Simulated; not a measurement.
# CdS (Greenockite): field gradients as cell or settings change

Aim: follow the field gradients at the nuclei of CdS (Greenockite) through further changes. Planned: ions relaxed at fixed cell; a check of lower_state_search with symmetry; functional r2SCAN at the relaxed positions; z stretched by -3 %, ions relaxed.

Program: an electronic-structure code. Level of theory: DFT, PBE, plane-wave PAW, default files, scalar-relativistic, frozen cores, as far as a step names no other. These are calculated values, not measurements.

## 1. The starting structure

The structure is hexagonal, space group P6_3mc (No. 186). The conventional cell has a = 4.150 Å, b = 4.150 Å, c = 6.737 Å, α = 90.00°, β = 90.00°, γ = 120.00°. Around Cd (site symmetry 3m) lie 4 S at 2.53 to 2.54 Å. S (site symmetry 3m) has 4 Cd at 2.53 to 2.54 Å as nearest neighbours.

Structure file:

```cif
data_structure
_symmetry_space_group_name_H-M 'P6_3mc'
_symmetry_Int_Tables_number 186
_cell_length_a 4.1500
_cell_length_b 4.1500
_cell_length_c 6.7370
_cell_angle_alpha 90.000
_cell_angle_beta 90.000
_cell_angle_gamma 120.000
_cell_volume 100.48
loop_
_atom_site_label
_atom_site_type_symbol
_atom_site_symmetry_multiplicity
_atom_site_Wyckoff_symbol
_atom_site_fract_x
_atom_site_fract_y
_atom_site_fract_z
_atom_site_occupancy
Cd1 Cd 2 b 0.33333 0.66667 0.00000 1
S1 S 2 b 0.33333 0.66667 0.37500 1
```

The earlier run gave: gap on the mesh 1.20 eV, largest force 0.068 eV/Å, pressure 2.1 GPa.

Site by site (atoms counted from 1):

| site | atoms | first shell | V_zz (10²¹ V/m²) | η | C_Q (MHz) |
| --- | --- | --- | --- | --- | --- |
| Cd | 1, 2 | 4 S at 2.53–2.54 Å | -0.37 | 0.00 | – |
| S | 3, 4 | 4 Cd at 2.53–2.54 Å | 0.11 | 0.00 | -0.180 (³³S) |

V_zz is the principal component of the electric field gradient with the largest magnitude, η = (V_xx − V_yy)/V_zz and C_Q = eQV_zz/h. Q values from Pyykkö, Mol. Phys. 116, 1328 (2018). A dash under C_Q marks elements without a common quadrupolar isotope.

## 2. Ions relaxed at fixed cell

File input.yaml:

```yaml
crystal:
  lattice:
    - [4.15, 0.0, 0.0]
    - [-2.075, 3.5940054257, 0.0]
    - [0.0, 0.0, 6.737]
  atoms:
    - { symbol: Cd, position: [0.3333333333, 0.6666666667, 0.0] }
    - { symbol: Cd, position: [0.6666666667, 0.3333333333, 0.5] }
    - { symbol: S, position: [0.3333333333, 0.6666666667, 0.375] }
    - { symbol: S, position: [0.6666666667, 0.3333333333, 0.875] }
kpoints:
  mp_grid: { grid: [12, 12, 7] }
scf:
  occupations: { method: fermi_dirac, width: 0.02 }
hamiltonian:
  xc: pbe
  pseudopotentials: { kind: paw, frozen_core: stored }
output:
  forces: true
  stress: true
  populations: true
  efg: { quadrupole_moments_barn: { S: -0.0694 } }
relax:
  f_tol: 0.02
  max_steps: 60
```

The run is started by

```sh
$ dft run input.yaml --threads 1 --pin off --max-ram 3072MiB --backend cpu --events-out ev --progress --plain --runs-dir out
```

The program printed:

```text
Warning: output.stress: scf.convergence.dr2_threshold = 1e-7 eV (the SCF's general default) is looser than the 4e-10 eV advised for a printed stress (1e-10 eV for each atom of the cell: 4). What an SCF threshold leaves in a stress goes as its square root, and in the free energy as the threshold itself, and one threshold admits the most on a small cell: of the crystals measured, under no hybrid functional and no lock of the moments, on runs that ended without the residual-converged pass, on stresses that held no estimate of that error, the worst erred by over 100 MPa in a component at 1e-7 eV an atom and by under 5 at 1e-10. Every solve of this run answers to scf.convergence.dr2_threshold, and the tensor of one is reported: a single SCF on the reported geometry and on this run's grids (its basis.xc_grid and basis.ecutrho_ratio typed), with scf.convergence.dr2_threshold at 4e-10 eV or tighter, prints it and tightens no other solve. Else set scf.convergence.dr2_threshold to 4e-10 eV or tighter. The threshold is an SCF's pass mark: one that does not reach it within its budget of iterations ends unconverged, or closes short of it on a stop that the run arms, and scf.convergence.dr2_threshold's page says what that costs each kind of run
Warning: RAYON_NUM_THREADS=1 ignored (pool sized by the plan → 1); use --threads N
Cd: output.efg is read without spin–orbit coupling, which moves field gradients at and beside such atoms by some per cent and up to a factor of two; PAW files take it under magnetization.noncollinear and magnetization.spin_orbit
Engine: dft, x86_64-unknown-linux-gnu
Pseudopotentials: kind: paw
Pseudopotential: Cd, paw, valence charge 20, recommended cutoff 420 eV (normal), Cd.paw
Pseudopotential: S, paw, valence charge 6, recommended cutoff 420 eV (normal), S.paw
Functional definition: PBE
  parameter kappa = 0.804
  parameter beta = 0.06672455060314922
  exchange = pbe_x(kappa = kappa, mu = beta*pi^2/3)
  correlation = pbe_c(beta = beta)
Crystal: 4 atoms, lattice volume = 100.483 Å³
Basis set: ecut = 420 eV, 1973 PW (Γ), exchange–correlation on 60×60×96 points (8 copies of the dense FFT grid, shifted against one another)
Bands: 32, of which v1, the nominal top of the filled ones, is band 26 counted from 1 (25 counted from 0)
Symmetry: 12 space group operations
Space group: P63mc (ITA 186), of the structure as read, at distance tolerance 4.6e-5 Å
k-points: 76 of 1008 (time reversal used)
Non-local potential: Cd, projectors of the file, l = 0: 3, l = 1: 2, l = 2: 2, l = 3: 1
Non-local potential: S, projectors of the file, l = 0: 2, l = 1: 2, l = 2: 2
PAW form: soft (Blöchl's): semilocal exchange-correlation on the pseudo side does not see the compensation charge
PAW one-centre angular grid: Cd, 590 points (default); XC on 64 Gauss nodes
PAW one-centre angular grid: S, 110 points (default); XC on 64 Gauss nodes
Initial density: superposition of atomic densities (neutral atoms: chi_scale 0, normalization atom), corrected by the library's trained network
Initial wavefunctions: pseudopotential atomic-orbital guess
Functional: x = pbe(κ = 0.804, μ = 0.2195149727645171), c = pbe(β = 0.06672455060314922)
SCF iter   1: F=—  HF=-18315.637044 eV  |F-HF|=—  |Δ(HF+E_count)|=         —  Δρ=6.20e-4  dr2=4.80e-4  ethr=1.77e-3  ⟨swp⟩=6.4  Hψ=10110  notcnv=0
preconditioner: auto → Resta (q_TF=auto, 2.445 Å⁻¹)  ε∞=4.7  [insulator: Δε(μ)=1.190 eV  Ē_g=11.629 eV  σ=0.020 eV  W_gap=1.00  n_scr=22 (ndim 8)  ℏωp=22.2 eV  f_vac=0.131  D(μ)=0.00/eV (n_scr^D=0)  ε∞_Penn≈4.7]
SCF iter   2: F=—  HF=-18315.638653 eV  |F-HF|=—  |Δ(HF+E_count)|=   1.61e-3  Δρ=3.17e-4  dr2=1.25e-4  ethr=9.23e-7  ⟨swp⟩=2.9  Hψ=5334  notcnv=0  defer=19
SCF iter   3: F=—  HF=-18315.638715 eV  |F-HF|=—  |Δ(HF+E_count)|=   6.24e-5  Δρ=1.10e-4  dr2=9.99e-6  ethr=2.41e-7  ⟨swp⟩=2.0  Hψ=3664  notcnv=0  defer=19
iter 4 did not close the SCF: its close was put off for the readings that it lacked (scf_convergence_deferred on its scf_iter line)
SCF iter   4: F=-18315.638737 eV  HF=-18315.638734 eV  |F-HF|=3.49e-6  |Δ(HF+E_count)|=   1.89e-5  Δρ=4.70e-5  dr2=2.09e-6  ethr=1.92e-8  ⟨swp⟩=2.3  Hψ=3637  notcnv=0  defer=19
iter 5 did not close the SCF: its close was put off for the readings that it lacked (scf_convergence_deferred on its scf_iter line)
SCF iter   5: F=-18315.638738 eV  HF=-18315.638738 eV  |F-HF|=1.80e-7  |Δ(HF+E_count)|=   3.90e-6  Δρ=1.02e-5  dr2=1.39e-7  ethr=4.02e-9  ⟨swp⟩=2.0  Hψ=3670  notcnv=0  defer=19
SCF iter   6: F=-18315.638738 eV  HF=-18315.638738 eV  |F-HF|=1.41e-8  |Δ(HF+E_count)|=   2.03e-7  Δρ=3.63e-6  dr2=1.95e-8  ethr=2.68e-10  ⟨swp⟩=1.0  Hψ=6406  notcnv=0
SCF 1 converged in 6 iterations: F = -18315.638738 eV  dr2 = 1.95e-8
relax step   1: F+E_penalty+E_count = -18315.63873806 eV  Δ(F+E_penalty+E_count) = +0.000e0 eV  max|allowed force component| = 6.813e-2 eV/Å  Δτ_max = 0.0000 Å  (6 SCF iters, dr2 threshold 1.00e-5 eV, accepted)
Initial density: handed on by an earlier stage of this run
Initial wavefunctions: those handed on with the density
iter 1 solved again at ethr=1.02e-7 eV; its pass at ethr=3.10e-3 eV (dr2=5.30e-5 eV) is discarded
SCF iter   1: F=—  HF=-18315.639490 eV  |F-HF|=—  |Δ(HF+E_count)|=         —  Δρ=3.24e-4  dr2=6.14e-5  ethr=1.02e-7  ⟨swp⟩=2.6  Hψ=8412  notcnv=0  defer=130
preconditioner: auto → Resta (q_TF=auto, 2.445 Å⁻¹)  ε∞=4.7  [insulator: Δε(μ)=1.198 eV  Ē_g=11.622 eV  σ=0.020 eV  W_gap=1.00  n_scr=22 (ndim 8)  ℏωp=22.2 eV  f_vac=0.129  D(μ)=0.00/eV (n_scr^D=0)  ε∞_Penn≈4.7]
SCF iter   2: F=—  HF=-18315.639532 eV  |F-HF|=—  |Δ(HF+E_count)|=   4.14e-5  Δρ=1.67e-4  dr2=1.51e-5  ethr=1.02e-7  ⟨swp⟩=2.2  Hψ=3092  notcnv=0  defer=130
SCF iter   3: F=—  HF=-18315.639530 eV  |F-HF|=—  |Δ(HF+E_count)|=   1.67e-6  Δρ=2.62e-5  dr2=7.97e-7  ethr=2.90e-8  ⟨swp⟩=2.1  Hψ=3222  notcnv=0  defer=130
SCF iter   4: F=-18315.639530 eV  HF=-18315.639530 eV  |F-HF|=3.33e-8  |Δ(HF+E_count)|=   1.92e-7  Δρ=5.65e-6  dr2=4.18e-8  ethr=1.92e-10  ⟨swp⟩=4.1  Hψ=8063  notcnv=0
SCF 2 converged in 4 iterations: F = -18315.639530 eV  dr2 = 4.18e-8
relax step   2: F+E_penalty+E_count = -18315.63953036 eV  Δ(F+E_penalty+E_count) = -7.923e-4 eV  max|allowed force component| = 2.692e-2 eV/Å  Δτ_max = 0.0042 Å  (4 SCF iters, accepted)
SCF iter   1: F=—  HF=-18315.639635 eV  |F-HF|=—  |Δ(HF+E_count)|=         —  Δρ=2.13e-4  dr2=2.69e-5  ethr=5.15e-7  ⟨swp⟩=3.4  Hψ=5667  notcnv=0  defer=130
preconditioner: auto → Resta (q_TF=auto, 2.445 Å⁻¹)  ε∞=4.7  [insulator: Δε(μ)=1.200 eV  Ē_g=11.622 eV  σ=0.020 eV  W_gap=1.00  n_scr=22 (ndim 8)  ℏωp=22.2 eV  f_vac=0.128  D(μ)=0.00/eV (n_scr^D=0)  ε∞_Penn≈4.7]
SCF iter   2: F=—  HF=-18315.639682 eV  |F-HF|=—  |Δ(HF+E_count)|=   4.72e-5  Δρ=1.11e-4  dr2=7.06e-6  ethr=5.17e-8  ⟨swp⟩=2.1  Hψ=4153  notcnv=0  defer=130
SCF iter   3: F=—  HF=-18315.639682 eV  |F-HF|=—  |Δ(HF+E_count)|=   5.37e-7  Δρ=1.75e-5  dr2=3.79e-7  ethr=1.36e-8  ⟨swp⟩=2.0  Hψ=3272  notcnv=0  defer=130
SCF iter   4: F=-18315.639682 eV  HF=-18315.639682 eV  |F-HF|=1.92e-8  |Δ(HF+E_count)|=   1.31e-7  Δρ=4.15e-6  dr2=1.92e-8  ethr=1.92e-10  ⟨swp⟩=4.0  Hψ=7946  notcnv=0
SCF 3 converged in 4 iterations: F = -18315.639682 eV  dr2 = 1.92e-8
relax step   3: F+E_penalty+E_count = -18315.63968203 eV  Δ(F+E_penalty+E_count) = -1.517e-4 eV  max|allowed force component| = 6.392e-4 eV/Å  Δτ_max = 0.0028 Å  (4 SCF iters, accepted)
NSCF: frozen V_eff on 76 k-points
the band table was solved once a step of the walk had ended and its energy, with any forces and stress, was formed, with the checks that follow a solve (11080 applications of the Hamiltonian). They found nothing against the state; the energy, forces and stress were not computed again (output.eigenvalues in the input reference)
SCF converged after 4 iterations
Free energy (F): -18315.639682 eV
Harris-Foulkes:  -18315.639682 eV  (|F-HF|=1.92e-8)
Internal energy: -18315.639682 eV  (E = F + TS)
E sigma→0 (E₀):  -18315.639682 eV
Fermi energy:    7.341324 eV
--- Per-component energies (eV) ---
  E_band       = -1020.663340
  E_kinetic    = 1223.467747
  E_local      = -8071.892192  (includes V_loc(G=0)·N_el)
  E_nonlocal   = 124.360135
  E_hartree    = 3706.090568
  E_xc         = -547.678416
  E_vxc        = -618.073565  (∫ρ·V_xc dr)
  E_paw        = -9367.643839  (= ΣΔE_a)
  E_vpaw       = -1090.706812  (= ΣTr[D̂ρ^β])
  E_aug_tail   = 0.000032  (compensation charges beyond the density's cutoff)
  E_ewald      = -5382.343717
  E_smearing   = -0.000000  (= −TS)
  E_closure    = 0.000000  (closes the sum)
  Σ components = -18315.639682   (vs F -18315.639682, Δ=0.00e0)
--- Forces (eV/Å), atoms counted from 1 ---
  atom   1  Cd     0.00000000     0.00000000    -0.00064263
  atom   2  Cd    -0.00000000    -0.00000000    -0.00064263
  atom   3  S      0.00000000     0.00000000     0.00063576
  atom   4  S      0.00000000    -0.00000000     0.00063576
  max |Σ_I F_I| component: 1.38e-5 eV/Å
--- Stress (GPa, compression-positive) ---
        2.026004       0.000000      -0.000000
        0.000000       2.026004       0.000000
       -0.000000      -0.000000       2.155226
  P = ⅓ Tr σ = 2.0691 GPa (20.691 kbar)
--- PAW observables at the nuclei: V_zz in 10²¹ V/m², potentials from the cell's mean, atoms counted from 1 ---
  atom   1  Cd V_zz =    +0.279431   η = 0.0000   by run symmetry: allowed
            electrostatic potential = -7703.995861 V   contact ρ = none
  atom   2  Cd V_zz =    +0.279431   η = 0.0000   by run symmetry: allowed
            electrostatic potential = -7703.995861 V   contact ρ = none
  atom   3  S  V_zz =    -0.065491   η = 0.0000   by run symmetry: allowed   C_q = +0.1099 MHz
            electrostatic potential = -1633.476162 V   contact ρ = none
  atom   4  S  V_zz =    -0.065491   η = 0.0000   by run symmetry: allowed   C_q = +0.1099 MHz
            electrostatic potential = -1633.476162 V   contact ρ = none
--- Band table (eV; the first three rows and the last of 76) ---
  k-point 0: bands = ["-94.5373", "-94.5373", "-55.6102", "-55.6100", "-55.6100", "-55.6099", "-55.6099", "-55.6096", "-5.5610", "-5.1374", "-0.9234", "-0.9186", "-0.9186", "-0.8364", "-0.8364", "-0.5132", "-0.5132", "-0.4236", "-0.4236", "-0.0860", "2.4333", "5.9851", "5.9851", "6.6918", "6.7288", "6.7288", "7.9291", "9.5009", "13.1893", "13.1893", "13.5140", "14.2770"]
  k-point 1: bands = ["-94.5373", "-94.5373", "-55.6101", "-55.6100", "-55.6100", "-55.6099", "-55.6099", "-55.6096", "-5.5395", "-5.1574", "-0.9158", "-0.9158", "-0.9094", "-0.8417", "-0.8417", "-0.5077", "-0.5077", "-0.4269", "-0.4269", "-0.1880", "2.6479", "6.0196", "6.0196", "6.2648", "6.6894", "6.6894", "8.3294", "9.5289", "13.2092", "13.2092", "13.3099", "14.1723"]
  k-point 2: bands = ["-94.5373", "-94.5373", "-55.6100", "-55.6099", "-55.6099", "-55.6099", "-55.6099", "-55.6097", "-5.4794", "-5.2142", "-0.9071", "-0.9071", "-0.8621", "-0.8560", "-0.8560", "-0.4929", "-0.4929", "-0.4369", "-0.4369", "-0.4043", "3.1910", "5.5100", "6.1176", "6.1176", "6.5807", "6.5807", "8.9632", "9.5937", "12.9405", "13.2817", "13.2817", "13.6440"]
  k-point 75: bands = ["-94.5372", "-94.5372", "-55.6103", "-55.6103", "-55.6102", "-55.6102", "-55.6097", "-55.6097", "-5.0409", "-5.0409", "-0.7509", "-0.7366", "-0.7366", "-0.6936", "-0.5072", "-0.5072", "-0.4997", "-0.4924", "0.0604", "0.0604", "2.7756", "2.7756", "4.1918", "4.5021", "5.6052", "5.6052", "11.1629", "11.1629", "12.5412", "13.1309", "13.1956", "13.1956"]
--- Relaxed structure (3 steps of the walk, 3 accepted, 0 SCFs on fresh bases) ---
  F+E_penalty+E_count = -18315.63968203 eV   max|allowed force component| = 6.392e-4 eV/Å
  atoms:
    - { symbol: Cd, position: [0.3333333333333333, 0.6666666666666666, -0.0010297072547718897] }
    - { symbol: Cd, position: [0.6666666666666666, 0.3333333333333333, 0.49897029274522814] }
    - { symbol: S, position: [0.3333333333333333, 0.6666666666666666, 0.3760297072547718] }
    - { symbol: S, position: [0.6666666666666666, 0.3333333333333333, 0.8760297072547719] }
--- Löwdin populations: 4 sites ---
  site symbol       q [e]
     0     Cd     18.7278
     1     Cd     18.7278
     2      S      7.0802
     3      S      7.0802
  spilling = 0.007386 (of n_electrons = 52.000000)
```

It took 1.9 min on 1 thread of Intel Xeon at 2.50GHz (Skylake/Cascade Lake), shared host; peak memory 0.54 GiB.

Step by step:

```tsv
step	energy change (eV)	largest force component (eV/Å)
1	0.0000	0.068
2	-0.0008	0.027
3	-0.0009	0.001
```

Largest displacement: 0.007 Å (atom 4 and its like, S); mean 0.007 Å.

State: gap on the mesh 1.20 eV, largest force 0.001 eV/Å, pressure 2.1 GPa.

Against step 1 (V_zz in 10²¹ V/m²):

```tsv
site	atoms	V_zz, step 1	V_zz, step 2	η, step 1	η, step 2
Cd	1, 2	-0.37	0.28	0.00	0.00
S	3, 4	0.11	-0.065	0.00	0.00
```

The printed gradients, by site:

| site | atoms | first shell | V_zz (10²¹ V/m²) | η | C_Q (MHz) |
| --- | --- | --- | --- | --- | --- |
| Cd | 1, 2 | 4 S at 2.54 Å | 0.28 | 0.00 | – |
| S | 3, 4 | 4 Cd at 2.54 Å | -0.065 | 0.00 | 0.110 (³³S) |

Direction of the V_zz axis (Cartesian unit vector):

```tsv
site	atom	x	y	z
Cd	1	0.00	0.00	1.00
S	3	0.00	0.00	1.00
```

With rigid cores the core electrons don't respond to the crystal's field.

## 3. Settings changed: scf.lower_state_search = standard, crystal.symmetry = detect: false

input.yaml, as its differences from that of step 2:

```diff
@@ -10,2 +10,3 @@
     - { symbol: S, position: [0.6666666667, 0.3333333333, 0.875] }
+  symmetry: { detect: false }
 kpoints:
@@ -14,2 +15,3 @@
   occupations: { method: fermi_dirac, width: 0.02 }
+  lower_state_search: standard
 hamiltonian:
@@ -22,4 +24 @@
   efg: { quadrupole_moments_barn: { S: -0.0694 } }
-relax:
-  f_tol: 0.02
-  max_steps: 60
```

The run is started by

```sh
$ dft run input.yaml --threads 1 --pin off --max-ram 3072MiB --backend cpu --events-out ev --progress --plain --runs-dir out
```

The program printed, shortened:

```text
Warning: RAYON_NUM_THREADS=1 ignored (pool sized by the plan → 1); use --threads N
Cd: output.efg is read without spin–orbit coupling, which moves field gradients at and beside such atoms by some per cent and up to a factor of two; PAW files take it under magnetization.noncollinear and magnetization.spin_orbit
[...]
[... 4 set-up lines as earlier in the session ...]
[...]
Crystal: 4 atoms, lattice volume = 100.483 Å³
Basis set: ecut = 420 eV, 1973 PW (Γ), exchange–correlation on 60×60×96 points (8 copies of the dense FFT grid, shifted against one another)
Bands: 32, of which v1, the nominal top of the filled ones, is band 26 counted from 1 (25 counted from 0)
Symmetry: 1 space group operations
k-points: 506 of 1008 (time reversal used)
[...]
       -0.000000       0.000000       2.501361
  P = ⅓ Tr σ = 2.0722 GPa (20.722 kbar)
--- PAW observables at the nuclei: V_zz in 10²¹ V/m², potentials from the cell's mean, atoms counted from 1 ---
  atom   1  Cd V_zz =    -0.373506   η = 0.0000   by run symmetry: not_imposed
            electrostatic potential = -7703.995412 V   contact ρ = none
  atom   2  Cd V_zz =    -0.373506   η = 0.0000   by run symmetry: not_imposed
            electrostatic potential = -7703.995406 V   contact ρ = none
  atom   3  S  V_zz =    +0.107110   η = 0.0000   by run symmetry: not_imposed   C_q = -0.1797 MHz
            electrostatic potential = -1633.476263 V   contact ρ = none
  atom   4  S  V_zz =    +0.107110   η = 0.0000   by run symmetry: not_imposed   C_q = -0.1797 MHz
            electrostatic potential = -1633.476263 V   contact ρ = none
--- Band table (eV; the first three rows and the last of 506) ---
[...]
--- Löwdin populations: 4 sites ---
  site symbol       q [e]
     0     Cd     18.7278
     1     Cd     18.7278
     2      S      7.0801
     3      S      7.0801
  spilling = 0.007389 (of n_electrons = 52.000000)
```

Run time: 4.9 min. Hardware: 1 thread of Intel Xeon at 2.50GHz (Skylake/Cascade Lake), shared host; peak memory 1.2 GiB.

State: gap on the mesh 1.20 eV, largest force 0.068 eV/Å, pressure 2.1 GPa.

Beside the values of step 1 (V_zz in 10²¹ V/m²):

```tsv
site	atoms	V_zz, PBE, rigid cores	V_zz, new settings	η, PBE, rigid cores	η, new settings
Cd	1, 2	-0.37	-0.37	0.00	0.00
S	3, 4	0.11	0.11	0.00	0.00
```

The sizes of the gradients above 0.15 moved by less than 0.1 % at any site. The free energy stayed within 0.1 meV/atom.

(Part 1 of 2 ends here.)
